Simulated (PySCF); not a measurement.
**C₆H₁₄O: NMR shifts and spin-spin couplings**

Wanted: the NMR shifts and spin-spin couplings of C₆H₁₄O (`CCOC(C)(C)C`), by calculation.

Computed with PySCF 2.14.0, with density-fitted response routines of our own, on a single molecule in the gas phase. Atoms are numbered from 0 throughout.

## Step 1: The molecule as given

21 atoms, charge 0, multiplicity 1; geometry from: PBE0-D3(BJ)/def2-SVP.

Bonds of the start (Å): C0–C1 1.51, C1–O2 1.40, O2–C3 1.42, C3–C4 1.52, C3–C5 1.53, C3–C6 1.53, C0–H7 1.10, C0–H8 1.10, C0–H9 1.10, C1–H10 1.11, C1–H11 1.11, C4–H12 1.10, C4–H13 1.10, C4–H14 1.10, C5–H15 1.10, C5–H16 1.10, C5–H17 1.10, C6–H18 1.10, C6–H19 1.10, C6–H20 1.10.

## Step 2: Shielding tensors: PBE0/pcSseg-1

The job: settings as JSON, then the geometry in Å.

```
{"job": {"kind": "nmr", "xc": "PBE0", "basis": "pcSseg-1"}, "charge": 0, "multiplicity": 1}
C      2.312923    -1.483782    -0.801839
C      0.853658    -1.111281    -0.676196
O      0.761893    -0.025419     0.202439
C     -0.517518     0.538105     0.466793
C     -0.221235     1.656256     1.457703
C     -1.135127     1.116967    -0.806525
C     -1.452986    -0.491141     1.102127
H      2.725080    -1.754829     0.181438
H      2.442505    -2.336943    -1.484257
H      2.893009    -0.633037    -1.189065
H      0.444534    -0.859598    -1.674394
H      0.275156    -1.980274    -0.305476
H      0.476177     2.379145     1.009808
H      0.252215     1.241812     2.359714
H     -1.141249     2.183681     1.749095
H     -1.404489     0.332120    -1.529107
H     -2.053702     1.674158    -0.569624
H     -0.426773     1.806039    -1.290799
H     -1.728421    -1.290069     0.397451
H     -0.970556    -0.951623     1.977596
H     -2.385063    -0.009916     1.433715
```

Method: GIAO PBE0/pcSseg-1 NMR shielding, non-relativistic, gas phase.

**Question.** This job is followed by: B3LYP/pcJ-1 indirect spin-spin coupling, non-relativistic, gas phase. Predict these results of the whole session: 13C shifts against TMS (PBE0/pcSseg-1, means over atoms taken as alike); 1H shifts against TMS (PBE0/pcSseg-1, means over atoms taken as alike); 17O shifts against H2O (PBE0/pcSseg-1); largest coupling of the table (B3LYP/pcJ-1).

The runs gave:

```
                                                               quantity                                 value
13C shifts against TMS (PBE0/pcSseg-1, means over atoms taken as alike)            70.7, 57.2, 28.4, 18.1 ppm
 1H shifts against TMS (PBE0/pcSseg-1, means over atoms taken as alike)                  3.28, 1.20, 1.16 ppm
                                 17O shifts against H2O (PBE0/pcSseg-1)                              86.4 ppm
                               measured, and computed on the same scale  C1 δ 56.8, 57.2; C0 δ 16.4, 18.1 ppm
                            largest coupling of the table (B3LYP/pcJ-1)              1J(C,H) C1–H10, 141.5 Hz
```

What this shows: The most deshielded carbon is C3 (fully substituted sp3 carbon bonded to O), at 70.7 ppm: pulled downfield by the heteroatom. H10, H11 (mean) (hydrogen on an sp3 CH2 bonded to O) lies farthest downfield among hydrogen, at 3.28 ppm; its carbon carries O, which withdraws density. At PBE0/pcSseg-1: Shielding is most anisotropic at O2 (span 92 ppm, paramagnetic term -154 ppm). 2 measured 13C shifts can be compared: mean absolute error 1.1 ppm, mean signed error +1.1 ppm. Vibration, temperature and solvent are missing from the calculation, and it holds one conformer, so part of the miss against the measured shifts is not the functional's. Of the pairs tabulated at B3LYP/pcJ-1, C1–H10 (mean over like pairs) couples most strongly (141.5 Hz; Fermi contact 140.3 Hz). Couplings across rotatable bonds belong to this one conformer; where others are populated, the observed values are averages.

**Sources of the measured values.**

Pretsch, Buehlmann, Badertscher, Structure Determination of Organic Compounds, 4th ed. (2009) reports, for a solution: 13C shift of C1 against TMS 56.8 ppm; 13C shift of C0 against TMS 16.4 ppm.

Wall time of the runs with 21 atoms in the input: PBE0/pcSseg-1 NMR shielding, 28 s; B3LYP/pcJ-1 indirect spin-spin coupling, 1.8 min. They ran on one thread (processor not recorded). Each time covers all that its run computed.
